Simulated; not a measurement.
# Hf5VSi6O24: the cost of one run

All numbers below are computed with an electronic-structure code (DFT PBEsol, scalar-relativistic, plane waves, PAW).

4 further runs of the same task are left out: 4 set aside as unsound or not needed. Runs told in other sessions of the task aren't counted.

**1. The system as given**

The cell holds 36 atoms (Hf5O24Si6V): a = 6.582 Å, b = 6.582 Å, c = 10.087 Å, α = 109.04°, β = 109.04°, γ = 90.00°.

The coordinates of this cell stand in the input of its own run.

The host was relaxed before at PBEsol: a = 6.582 Å, b = 6.582 Å, c = 5.966 Å, α = 90.00°, β = 90.00°, γ = 90.00° (conventional cell), 10.770 Å³/atom.

Places, in fractions of the supercell: V in place of Hf at (0.667, 0.667, 0.333). The start keeps the symmetry of the ideal site.

Earlier runs gave the host's free energy in this supercell, -110832.722 eV, the gap of its unit cell over the zone, 5.37 eV, and ε0 = 12.00.

**2. Charge 0, atoms relaxed**

Contents of input.yaml:

```yaml
crystal:
  lattice:
    - [0.0, 6.5820233956, 0.0]
    - [-6.5820233956, 0.0, 0.0]
    - [3.2910116978, -3.2910116978, 8.9492009019]
  atoms:
    - { symbol: V, position: [0.6666666667, 0.6666666667, 0.3333333333], spin: 2.0 }
    - { symbol: Hf, position: [0.3333333333, 0.3333333333, 0.6666666667] }
    - { symbol: Hf, position: [0.0, 0.0, 0.0] }
    - { symbol: Hf, position: [0.5833333333, 0.0833333333, 0.1666666667] }
    - { symbol: Hf, position: [0.25, 0.75, 0.5] }
    - { symbol: Hf, position: [0.9166666667, 0.4166666667, 0.8333333333] }
    - { symbol: Si, position: [0.0833333333, 0.5833333333, 0.1666666667] }
    - { symbol: Si, position: [0.75, 0.25, 0.5] }
    - { symbol: Si, position: [0.4166666667, 0.9166666667, 0.8333333333] }
    - { symbol: Si, position: [0.5, 0.5, 0.0] }
    - { symbol: Si, position: [0.1666666667, 0.1666666667, 0.3333333333] }
    - { symbol: Si, position: [0.8333333333, 0.8333333333, 0.6666666667] }
    - { symbol: O, position: [0.2545833682, 0.4393750169, 0.8787500339] }
    - { symbol: O, position: [0.9212500348, 0.1060416836, 0.2120833672] }
    - { symbol: O, position: [0.5879167015, 0.7727083503, 0.5454167006] }
    - { symbol: O, position: [0.0227083503, 0.3379167015, 0.0454167006] }
    - { symbol: O, position: [0.6893750169, 0.0045833682, 0.3787500339] }
    - { symbol: O, position: [0.3560416836, 0.6712500348, 0.7120833672] }
    - { symbol: O, position: [0.0227083503, 0.7074999991, 0.0454167006] }
    - { symbol: O, position: [0.6893750169, 0.3741666657, 0.3787500339] }
    - { symbol: O, position: [0.3560416836, 0.0408333324, 0.7120833672] }
    - { symbol: O, position: [0.2908333324, 0.1060416836, 0.2120833672] }
    - { symbol: O, position: [0.9574999991, 0.7727083503, 0.5454167006] }
    - { symbol: O, position: [0.6241666657, 0.4393750169, 0.8787500339] }
    - { symbol: O, position: [0.5606249831, 0.7454166318, 0.1212499661] }
    - { symbol: O, position: [0.2272916497, 0.4120832985, 0.4545832994] }
    - { symbol: O, position: [0.8939583164, 0.0787499652, 0.7879166328] }
    - { symbol: O, position: [0.3287499652, 0.6439583164, 0.2879166328] }
    - { symbol: O, position: [0.9954166318, 0.3106249831, 0.6212499661] }
    - { symbol: O, position: [0.6620832985, 0.9772916497, 0.9545832994] }
    - { symbol: O, position: [0.9591666676, 0.6439583164, 0.2879166328] }
    - { symbol: O, position: [0.6258333343, 0.3106249831, 0.6212499661] }
    - { symbol: O, position: [0.2925000009, 0.9772916497, 0.9545832994] }
    - { symbol: O, position: [0.2272916497, 0.0425000009, 0.4545832994] }
    - { symbol: O, position: [0.8939583164, 0.7091666676, 0.7879166328] }
    - { symbol: O, position: [0.5606249831, 0.3758333343, 0.1212499661] }
  host:
    lattice:
      - [-3.2910116978, 3.2910116978, 2.9830669673]
      - [3.2910116978, -3.2910116978, 2.9830669673]
      - [3.2910116978, 3.2910116978, -2.9830669673]
    atoms:
      - { symbol: Hf, position: [0.0, 0.0, 0.0] }
      - { symbol: Hf, position: [0.75, 0.25, 0.5] }
      - { symbol: Si, position: [0.25, 0.75, 0.5] }
      - { symbol: Si, position: [0.5, 0.5, 0.0] }
      - { symbol: O, position: [0.1333334021, 0.3181250508, 0.8152083512] }
      - { symbol: O, position: [0.0681250508, 0.7529166996, 0.6847916488] }
      - { symbol: O, position: [0.0681250508, 0.3833334021, 0.3152083512] }
      - { symbol: O, position: [0.5029166996, 0.3181250508, 0.1847916488] }
      - { symbol: O, position: [0.6818749492, 0.4970833004, 0.8152083512] }
      - { symbol: O, position: [0.6166665979, 0.9318749492, 0.6847916488] }
      - { symbol: O, position: [0.2470833004, 0.9318749492, 0.3152083512] }
      - { symbol: O, position: [0.6818749492, 0.8666665979, 0.1847916488] }
basis:
  ecutwfc: 420
  xc_grid: 2
kpoints:
  mp_grid: { grid: [2, 2, 2], shift: [0.0, 0.0, 0.0] }
hamiltonian:
  xc: pbesol
scf:
  occupations: { method: gaussian, width: 0.02 }
  lower_state_search: "off"
output:
  forces: true
  stress: false
  eigenvalues: true
  populations: true
  charged_corrections:
    defect_position: [0.66666667, 0.66666667, 0.33333333]
    epsilon: [[12.0171, 0.0, 0.0], [0.0, 12.0171, 0.0], [0.0, 0.0, 11.9651]]
  write_density: true
  write_potential: true
  elf: true
  volumetric_format: npy
magnetization:
  spin_polarized: true
relax:
  adjacent_minimum: "off"
  f_tol: 0.03
  max_steps: 40
```

Started as:

```console
$ dft run input.yaml --threads 8 --pin off --max-ram 16384MiB --backend cpu --events-out ev --progress --plain --runs-dir out
```

Q: Estimate wall time and peak memory on 8 threads of AMD EPYC 9B14 (Zen 4), shared host.

About 29 s, with a peak of 2.5 GiB.
